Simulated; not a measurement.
# AlN (P6_3mc): Ge in place of Al, part 2 of 3

Aim: put Ge in place of Al into a supercell of AlN (P6_3mc) with 36 atoms, relax the atoms and find what it costs and how the neighbours respond, in several charge states.

DFT PBEsol, scalar-relativistic, plane waves, PAW. Earlier steps stand in the parts before.

### Step 6. The log goes on: Ge_Al, charge +0, atoms relaxed at the host's cell

Output, continued:

```text
SCF iter   3: F=-20031.359231 eV  HF=-20031.359231 eV  |F-HF|=1.39e-9  |Δ(HF+E_count)|=   4.67e-9  Δρ=8.92e-7 (↑8.34e-7 ↓8.92e-7)  dr2=5.12e-9  dr2_m=1.29e-9  M=1.000 μB ∫|m|=1.078 μB  β_m=0.70  ethr=1.49e-11  ⟨swp⟩=4.0  Hψ=1955  notcnv=0
SCF iter   4: F=-20031.359231 eV  HF=-20031.359231 eV  |F-HF|=1.42e-10  |Δ(HF+E_count)|=   2.39e-9  Δρ=1.41e-7 (↑1.31e-7 ↓1.41e-7)  dr2=1.97e-10  dr2_m=1.32e-11  M=1.000 μB ∫|m|=1.078 μB  ethr=3.31e-12  ⟨swp⟩=4.0  Hψ=1976  notcnv=0
SCF 7 converged in 4 iterations: F = -20031.359231 eV  dr2 = 1.97e-10
relax step   7: F+E_penalty+E_count = -20031.35923104 eV  Δ(F+E_penalty+E_count) = -4.465e-8 eV  max|allowed force component| = 2.724e-2 eV/Å  Δτ_max = 0.0000 Å  (4 SCF iters, accepted)
SCF converged after 4 iterations
Magnetization: 1.0000 μB (78.0000 up, 77.0000 down)
Absolute magnetization: 1.0454 μB (∫|ρ↑−ρ↓|, with the PAW one-centre terms)
Spin contamination: 0.0008 ħ² per cell (⟨S²⟩ above its minimum at these occupations)
Per-site moments (μB) at R_I (Å): [(0.13160200654688461, 0.8216440533095704), (0.001396853584326984, 0.7704531945137091), (0.0013968535843270394, 0.7704531945137094), (0.0013968535843270724, 0.7704531945137095), (0.0013968535843269926, 0.7704531945137095), (0.0013968535843270904, 0.7704531945137093), (0.00012136640341155335, 0.7809356920018343), (0.0010094618361817344, 0.780769625673274), (0.001396853584327038, 0.7704531945137093), (0.0007193128792914333, 0.7748491535587332), (0.00036741506684341037, 0.7786872156669569), (0.0007193128792914344, 0.7748491535587334), (0.0003674150668433984, 0.7786872156669574), (0.0014812969475761128, 0.7774354097119492), (0.000719312879291293, 0.7748491535587331), (0.0014812969475761766, 0.7774354097119497), (0.00036741506684342707, 0.7786872156669568), (0.0014812969475762052, 0.7774354097119492), (0.10527116053554797, 0.7748491535587331), (0.001806938687576803, 0.7774354097119496), (0.0018069386875768098, 0.7774354097119497), (0.0018069386875768216, 0.77743540971195), (0.0018069386875769584, 0.7774354097119492), (0.0018069386875766832, 0.7774354097119497), (-0.0010707453211167468, 0.7833481742042904), (0.0007883731914963435, 0.7786872156669568), (0.0018069386875767493, 0.7774354097119492), (0.08795895988747883, 0.7764768619974918), (0.013962507597994115, 0.7704531945137091), (0.08795895988747886, 0.7764768619974914), (0.013962507597994122, 0.7704531945137094), (0.00012914356781669744, 0.7799183467977147), (0.08795895988747872, 0.7764768619974916), (0.0001291435678167457, 0.779918346797715), (0.013962507597994092, 0.7704531945137093), (0.00012914356781673685, 0.7799183467977151)]
Free energy (F): -20031.359231 eV
Harris-Foulkes:  -20031.359231 eV  (|F-HF|=1.42e-10)
Internal energy: -20031.359231 eV  (E = F + TS)
E sigma→0 (E₀):  -20031.359231 eV
Fermi energy:    11.322959 eV
--- Per-component energies (eV) ---
  E_band       = 136.151983
  E_kinetic    = 2949.034179
  E_local      = -6925.554013  (includes V_loc(G=0)·N_el)
  E_nonlocal   = 1414.425646
  E_hartree    = 2698.413070
  E_xc         = -1849.092623
  E_vxc        = -1971.271915  (∫ρ·V_xc dr)
  E_paw        = -11923.047166  (= ΣΔE_a)
  E_vpaw       = -727.309917  (= ΣTr[D̂ρ^β])
  E_aug_tail   = 0.001952  (compensation charges beyond the density's cutoff)
  E_ewald      = -6397.289354
  E_core_change = 1.749078  (= ΣΔE_core)
  E_smearing   = -0.000000  (= −TS)
  E_closure    = -0.000000  (closes the sum)
  Σ components = -20031.359231   (vs F -20031.359231, Δ=0.00e0)
--- Forces (eV/Å), atoms counted from 1 ---
  atom   1  Ge     0.00000000    -0.00000000     0.02724240
  atom   2  Al     0.00736239    -0.00580346     0.00210135
  atom   3  Al    -0.00870714    -0.00347428     0.00210135
  atom   4  Al     0.00870714    -0.00347428     0.00210135
  atom   5  Al    -0.00736239    -0.00580346     0.00210135
  atom   6  Al    -0.00134475     0.00927775     0.00210135
  atom   7  Al    -0.00000000     0.00000000     0.00424375
  atom   8  Al    -0.00000000     0.00000000    -0.01854341
  atom   9  Al     0.00134475     0.00927775     0.00210135
  atom  10  Al     0.00989741    -0.00571427    -0.00220405
  atom  11  Al     0.00856366     0.00494423    -0.00017513
  atom  12  Al    -0.00989741    -0.00571427    -0.00220405
  atom  13  Al     0.00000000    -0.00988846    -0.00017513
  atom  14  Al     0.00000000    -0.00027708    -0.00225512
  atom  15  Al     0.00000000     0.01142854    -0.00220405
  atom  16  Al    -0.00023996     0.00013854    -0.00225512
  atom  17  Al    -0.00856366     0.00494423    -0.00017513
  atom  18  Al     0.00023996     0.00013854    -0.00225512
  atom  19  N      0.00000000    -0.00000000     0.00453591
  atom  20  N     -0.01389647     0.00406151    -0.00272527
  atom  21  N      0.01046561     0.01000394    -0.00272527
  atom  22  N     -0.01046561     0.01000394    -0.00272527
  atom  23  N      0.01389647     0.00406151    -0.00272527
  atom  24  N     -0.00343086    -0.01406545    -0.00272527
  atom  25  N     -0.00000000     0.00000000    -0.00084005
  atom  26  N     -0.00000000     0.00000000     0.00550649
  atom  27  N      0.00343086    -0.01406545    -0.00272527
  atom  28  N     -0.01209069     0.00698056    -0.00678473
  atom  29  N      0.00708897     0.00409282     0.00762453
  atom  30  N      0.01209069     0.00698056    -0.00678473
  atom  31  N      0.00000000    -0.00818564     0.00762453
  atom  32  N      0.00000000     0.00680030    -0.00234417
  atom  33  N     -0.00000000    -0.01396112    -0.00678473
  atom  34  N      0.00588923    -0.00340015    -0.00234417
  atom  35  N     -0.00708897     0.00409282     0.00762453
  atom  36  N     -0.00588923    -0.00340015    -0.00234417
  max |Σ_I F_I| component: 1.45e-5 eV/Å
--- Band table (eV) ---
  k-point 0 ↑: bands = ["-15.5714", "-15.5710", "-15.5710", "-15.5174", "-15.5174", "-7.7975", "-6.8269", "-6.6746", "-6.6746", "-6.3166", "-6.2109", "-6.2109", "-6.1597", "-5.8660", "-5.8227", "-5.8227", "-5.4084", "-5.4084", "-5.3622", "-5.3327", "-5.2384", "-5.2384", "-5.2374", "0.5778", "2.0362", "2.2488", "2.2488", "2.3916", "2.4220", "2.4220", "2.4734", "2.5638", "2.5638", "2.6839", "2.6839", "2.6877", "2.7318", "2.7778", "2.7778", "2.9796", "3.0180", "3.0180", "3.7492", "3.8515", "3.8515", "4.2138", "4.2138", "5.1273", "5.1558", "5.1558", "5.3249", "5.3249", "5.3786", "5.6077", "5.6835", "5.6835", "5.7019", "5.7715", "5.7715", "5.8331", "5.9875", "6.0189", "6.0189", "6.0394", "6.1124", "6.1124", "6.1332", "6.3544", "6.3852", "6.3852", "6.4599", "6.4599", "6.6486", "6.6486", "6.6496", "6.9245", "6.9245", "11.0757", "12.3261", "12.4343", "12.4343", "12.7501", "12.9721", "12.9721", "13.2225", "13.2225", "13.2937", "13.3221", "13.3221", "13.5816", "13.7300", "13.7300", "13.8926", "14.2265", "15.2975", "15.2975", "15.3470", "15.3470", "15.3552", "15.6996", "15.6996", "15.8401", "16.0112", "16.4054", "16.4054", "16.5030", "17.0568", "17.0568", "17.1966", "17.3387", "17.3387", "17.3786", "17.7301", "17.7942"]
  k-point 1 ↑: bands = ["-15.5714", "-15.5710", "-15.5710", "-15.5174", "-15.5174", "-7.6671", "-7.0669", "-6.8376", "-6.7677", "-6.4934", "-6.0641", "-6.0140", "-5.8449", "-5.7567", "-5.7040", "-5.6267", "-5.5838", "-5.5646", "-5.4606", "-5.4567", "-5.3184", "-5.1668", "-5.1655", "0.3978", "1.5398", "1.7313", "1.9055", "2.0513", "2.1340", "2.1730", "2.1934", "2.3096", "2.4486", "2.4903", "3.0090", "3.1091", "3.1673", "3.4920", "3.6402", "3.7581", "3.8638", "4.1307", "4.2274", "4.3068", "4.3436", "4.3515", "4.4756", "4.4773", "4.6052", "4.7610", "4.7841", "4.9119", "5.2051", "5.2510", "5.2887", "5.5384", "5.6293", "5.6471", "5.6557", "5.7771", "5.8066", "5.8885", "5.9147", "5.9581", "6.0242", "6.0842", "6.0921", "6.1672", "6.2638", "6.2988", "6.3978", "6.4083", "6.5449", "6.6797", "6.6797", "6.9246", "7.0214", "11.2235", "12.0981", "12.6117", "12.6833", "12.8501", "13.0026", "13.0473", "13.1618", "13.5107", "13.5216", "13.7859", "13.8006", "13.9159", "14.2004", "14.2922", "14.3966", "14.4093", "14.5754", "15.0724", "15.6101", "15.7159", "15.7708", "15.9929", "16.1643", "16.1885", "16.2314", "16.3024", "16.4459", "16.4941", "16.5376", "16.6438", "16.6617", "16.7237", "16.8789", "17.0013", "17.0519", "17.3937"]
  k-point 0 ↓: bands = ["-15.4973", "-15.4948", "-15.4948", "-15.4406", "-15.4406", "-7.7349", "-6.7372", "-6.6363", "-6.6363", "-6.2476", "-6.1741", "-6.1741", "-6.1441", "-5.8052", "-5.7933", "-5.7933", "-5.3484", "-5.3484", "-5.3285", "-5.3251", "-5.2198", "-5.2198", "-5.1928", "0.7879", "2.0712", "2.2961", "2.2961", "2.4136", "2.4681", "2.4681", "2.5141", "2.5996", "2.5996", "2.7141", "2.7141", "2.7179", "2.7689", "2.7997", "2.7997", "3.0026", "3.0487", "3.0487", "3.7864", "3.8908", "3.8908", "4.2532", "4.2532", "5.1884", "5.1935", "5.1935", "5.3708", "5.3708", "5.4032", "5.6771", "5.7236", "5.7279", "5.7279", "5.8072", "5.8072", "5.8480", "6.0455", "6.0455", "6.0521", "6.0797", "6.1460", "6.1460", "6.1505", "6.3901", "6.4103", "6.4103", "6.4897", "6.4897", "6.6701", "6.6863", "6.6863", "6.9565", "6.9565", "11.4203", "12.3994", "12.5835", "12.5835", "12.8135", "13.0203", "13.0203", "13.2590", "13.2590", "13.3176", "13.3558", "13.3558", "13.6645", "13.7906", "13.7906", "13.9391", "14.3256", "15.3638", "15.3638", "15.3889", "15.3889", "15.4454", "15.7346", "15.7346", "15.8700", "16.0688", "16.4331", "16.4331", "16.5522", "17.0917", "17.0917", "17.2700", "17.4060", "17.4060", "17.4390", "17.7955", "17.8659"]
  k-point 1 ↓: bands = ["-15.4973", "-15.4948", "-15.4948", "-15.4406", "-15.4406", "-7.5993", "-7.0064", "-6.7809", "-6.7306", "-6.4626", "-6.0046", "-5.9741", "-5.8006", "-5.6893", "-5.6618", "-5.5820", "-5.5611", "-5.5411", "-5.4354", "-5.4295", "-5.2790", "-5.1427", "-5.1291", "0.5966", "1.5751", "1.7619", "1.9531", "2.0777", "2.1718", "2.2004", "2.2178", "2.3364", "2.4828", "2.5228", "3.0451", "3.1446", "3.2148", "3.5371", "3.6800", "3.7984", "3.8910", "4.1841", "4.3128", "4.3472", "4.3849", "4.3939", "4.4940", "4.4992", "4.6366", "4.7954", "4.8222", "4.9501", "5.2499", "5.2883", "5.3151", "5.6043", "5.6512", "5.6739", "5.6961", "5.8425", "5.8486", "5.9124", "5.9351", "5.9931", "6.0416", "6.1122", "6.1212", "6.1972", "6.3041", "6.3247", "6.4315", "6.4410", "6.5740", "6.7044", "6.7223", "6.9575", "7.0541", "11.5603", "12.2082", "12.7563", "12.7583", "12.8942", "13.0488", "13.0857", "13.2626", "13.5670", "13.5976", "13.8241", "13.8498", "13.9785", "14.2748", "14.3366", "14.4677", "14.4682", "14.6343", "15.1327", "15.7070", "15.7694", "15.8076", "16.0236", "16.2088", "16.2262", "16.2718", "16.3384", "16.4795", "16.5261", "16.5906", "16.6845", "16.6962", "16.7732", "16.9166", "17.0357", "17.1035", "17.4910"]
--- Relaxed structure (7 steps of the walk, 7 accepted, 0 SCFs on fresh bases) ---
  F+E_penalty+E_count = -20031.35923104 eV   max|allowed force component| = 2.724e-2 eV/Å
  atoms:
    - { symbol: Ge, position: [0.05489639371050335, 0.3882297270438366, 0.05489639371050335] }
    - { symbol: Al, position: [0.05589156459156901, 0.05415752333191076, 0.3904763483496948] }
    - { symbol: Al, position: [0.3904763483496948, 0.3892248979249023, 0.7208241899985773] }
    - { symbol: Al, position: [0.7208241899985773, 0.3892248979249023, 0.3904763483496948] }
    - { symbol: Al, position: [0.3904763483496948, 0.05415752333191079, 0.05589156459156906] }
    - { symbol: Al, position: [0.05589156459156902, 0.7238096816830281, 0.7208241899985774] }
    - { symbol: Al, position: [0.3898244356164191, 0.7231577689497524, 0.3898244356164191] }
    - { symbol: Al, position: [0.7234200323050686, 0.056753365638402, 0.7234200323050686] }
    - { symbol: Al, position: [0.7208241899985774, 0.7238096816830282, 0.05589156459156913] }
    - { symbol: Al, position: [0.7743072554161862, 0.10764058874951957, 0.11089980707743918] }
    - { symbol: Al, position: [0.7785843638157445, 0.7788712619452055, 0.44553792861187236] }
    - { symbol: Al, position: [0.11089980707743921, 0.10764058874951954, 0.7743072554161862] }
    - { symbol: Al, position: [0.4455379286118721, 0.1119176971490777, 0.4455379286118721] }
    - { symbol: Al, position: [0.11256739026285806, 0.7823963919690542, 0.11256739026285806] }
    - { symbol: Al, position: [0.7743072554161862, 0.44423314041077244, 0.7743072554161862] }
    - { symbol: Al, position: [0.11256739026285806, 0.4459007235961914, 0.4490630586357209] }
    - { symbol: Al, position: [0.44553792861187236, 0.7788712619452056, 0.7785843638157445] }
    - { symbol: Al, position: [0.4490630586357209, 0.4459007235961914, 0.11256739026285806] }
    - { symbol: N, position: [0.9187962276642047, 0.2521295609975381, 0.9187962276642047] }
    - { symbol: N, position: [0.9279658949271383, 0.9301673429238931, 0.2625029386966257] }
    - { symbol: N, position: [0.2625029386966259, 0.2612992282604719, 0.5968340095905599] }
    - { symbol: N, position: [0.59683400959056, 0.26129922826047197, 0.262502938696626] }
    - { symbol: N, position: [0.2625029386966258, 0.930167342923893, 0.9279658949271384] }
    - { symbol: N, position: [0.9279658949271385, 0.5958362720299593, 0.5968340095905598] }
    - { symbol: N, position: [0.2621412480307521, 0.5954745813640855, 0.2621412480307521] }
    - { symbol: N, position: [0.5953928200440184, 0.9287261533773518, 0.5953928200440184] }
    - { symbol: N, position: [0.5968340095905598, 0.595836272029959, 0.9279658949271384] }
    - { symbol: N, position: [0.982321823372388, 0.31565515670572153, 0.33119833697711887] }
    - { symbol: N, position: [0.984113838241984, 0.9816997373925833, 0.64836640405925] }
    - { symbol: N, position: [0.33119833697711887, 0.31565515670572153, 0.982321823372388] }
    - { symbol: N, position: [0.6483664040592502, 0.31744717157531765, 0.6483664040592502] }
    - { symbol: N, position: [0.31750488476466626, 0.9848015059315847, 0.31750488476466626] }
    - { symbol: N, position: [0.982321823372388, 0.6645316703104521, 0.982321823372388] }
    - { symbol: N, position: [0.31750488476466643, 0.6508382180979997, 0.6514681725982514] }
    - { symbol: N, position: [0.6483664040592501, 0.9816997373925834, 0.9841138382419841] }
    - { symbol: N, position: [0.6514681725982514, 0.6508382180979997, 0.31750488476466643] }
--- Löwdin populations: 36 sites ---
  site symbol       q [e]    m [muB]
     0     Ge     13.0806     0.2781
     1     Al      1.9305     0.0100
     2     Al      1.9305     0.0100
     3     Al      1.9305     0.0100
     4     Al      1.9305     0.0100
     5     Al      1.9305     0.0100
     6     Al      1.9309     0.0040
     7     Al      1.9200     0.0154
     8     Al      1.9305     0.0100
     9     Al      1.9295     0.0113
    10     Al      1.9247     0.0028
    11     Al      1.9295     0.0113
    12     Al      1.9247     0.0028
    13     Al      1.9328     0.0122
    14     Al      1.9295     0.0113
    15     Al      1.9328     0.0122
    16     Al      1.9247     0.0028
    17     Al      1.9328     0.0122
    18      N      5.9428     0.1303
    19      N      6.0131     0.0021
    20      N      6.0131     0.0021
    21      N      6.0131     0.0021
    22      N      6.0131     0.0021
    23      N      6.0131     0.0021
    24      N      6.0065    -0.0005
    25      N      6.0104     0.0014
    26      N      6.0131     0.0021
    27      N      5.9368     0.1082
    28      N      6.0216     0.0171
    29      N      5.9368     0.1082
    30      N      6.0216     0.0171
    31      N      6.0087     0.0002
    32      N      5.9368     0.1082
    33      N      6.0087     0.0002
    34      N      6.0216     0.0171
    35      N      6.0087     0.0002
  spilling = 0.007642 (of n_electrons = 155.000000)
```

Wall time 43 s (8 threads of Arm Neoverse V1, shared host); peak memory 1.1 GiB.

Relaxation path:

| step | energy from step 1 (eV/cell) | largest force component (eV/Å) |
| --- | --- | --- |
| 1 | 0.0000 | 0.5859 |
| 2 | -0.0955 | 0.5091 |
| 3 | -0.1687 | 0.3422 |
| 4 | -0.2144 | 0.1491 |
| 5 | -0.2170 | 0.1510 |
| 6 | -0.2214 | 0.0273 |
| 7 | -0.2214 | 0.0272 |

Step 1 is the start. Step 7 solves the same geometry again.

The atom that moved most is N19, by 0.15 Å.

Result: free energy -20031.359 eV, gap on the mesh 0.20 eV, cell moment 1.00 μB.

Density in a lattice plane of the grid's cell (edges 7.34 and 7.34 Å, at 0.388 of the third edge), which holds Ge and Al.

Ten even steps from ' ' (0.05 e/Å³) to '@' (39.32 e/Å³):
```
                                                
                                                
                                                
                                                
                                                
                                                
                                                
                                                
                                                
                                                
                                                
                                                
                                                
                                                
                                                
                                                
                                                
..--::                                          
::@@##..                                        
  ..::                                          
```
Columns run along the first of these edges and rows up along the second, over one cell in 24 and 20 even steps from the bottom left corner. Atoms in the plane (fractional): Ge at (0.05, 0.05), Al at (0.39, 0.72), Al at (0.72, 0.39).

ELF in the same plane.

Ten even steps from ' ' (0.01) to '@' (0.87):
```
------==--**%%%%%%@@%%++::..::::::....==****++==
----------==##@@@@@@%%++..  ....::..::++%%%%##++
--........::++%%@@@@##--..  ......    --##%%##++
::        ..::----::....::----==--..    ::****==
        ......          ++####%%%%##..    ..::..
      ..--==++--        ##@@@@@@@@@@##::  ......
......--++**####==    ..%%@@@@%%%%@@%%++....::::
::..::++##%%%%%%**--..::**%%@@%%@@@@%%==......::
......==%%@@%%##**==....--**%%@@@@@@##--..  ....
::      ++%%%%**==::..  ..--++##%%##++::....::::
##==      --==--::        ......        --++****
@@@@**..    ....        ..::::          ##%%@@@@
@@@@@@==....::....    ..--++**++..    ..%%@@@@@@
%%@@%%==....::::......--**######++::  ::##@@@@%%
%%%%**--..  ..::::..::++%%%%%%%%##==....==**%%%%
++++==::..    ....    --%%@@%%##**--..  ..--==++
--------::....::::..    --####++--::      ::----
..    ::----++**##**..    ..--::..        ::----
      ..--++##@@@@@@##::    ....        ..::----
::    ::==**%%%%@@@@@@**::..::::..    ..--------
```
Columns run along the first of these edges and rows up along the second, over one cell in 24 and 20 even steps from the bottom left corner. Atoms in the plane (fractional): Ge at (0.05, 0.05), Al at (0.39, 0.72), Al at (0.72, 0.39).

Both are smooth fields of the valence electrons: close to the nuclei they are not physical.

Spin density (up less down) in a lattice plane of the grid's cell (edges 7.34 and 7.34 Å, at 0.388 of the third edge), which holds Ge and Al.

Ten even steps from ' ' (-0.19 e/Å³) to '@' (0.08 e/Å³):
```
%%@@@@@@####%%@@################################
####%%%%########################################
##################**############################
##########################################**####
################################################
################################################
################################################
################################################
################################################
################################################
################################################
################################################
########################################**######
@@%%########################################%%@@
%%############################################%%
################################################
%%%%%%%%######################################%%
%%++##@@%%##################################%%@@
%%  ::%%%%########**########################%%@@
@@%%%%@@####%%@@%%############################%%
```
Columns run along the first of these edges and rows up along the second, over one cell in 24 and 20 even steps from the bottom left corner. Atoms in the plane (fractional): Ge at (0.05, 0.05), Al at (0.39, 0.72), Al at (0.72, 0.39).

Outside the cores ELF peaks at 0.90 on the N–Al line, 0.7 Å from N; 0.79 in the shell around N, 0.6 Å from N.

[end of part 2 of 3]
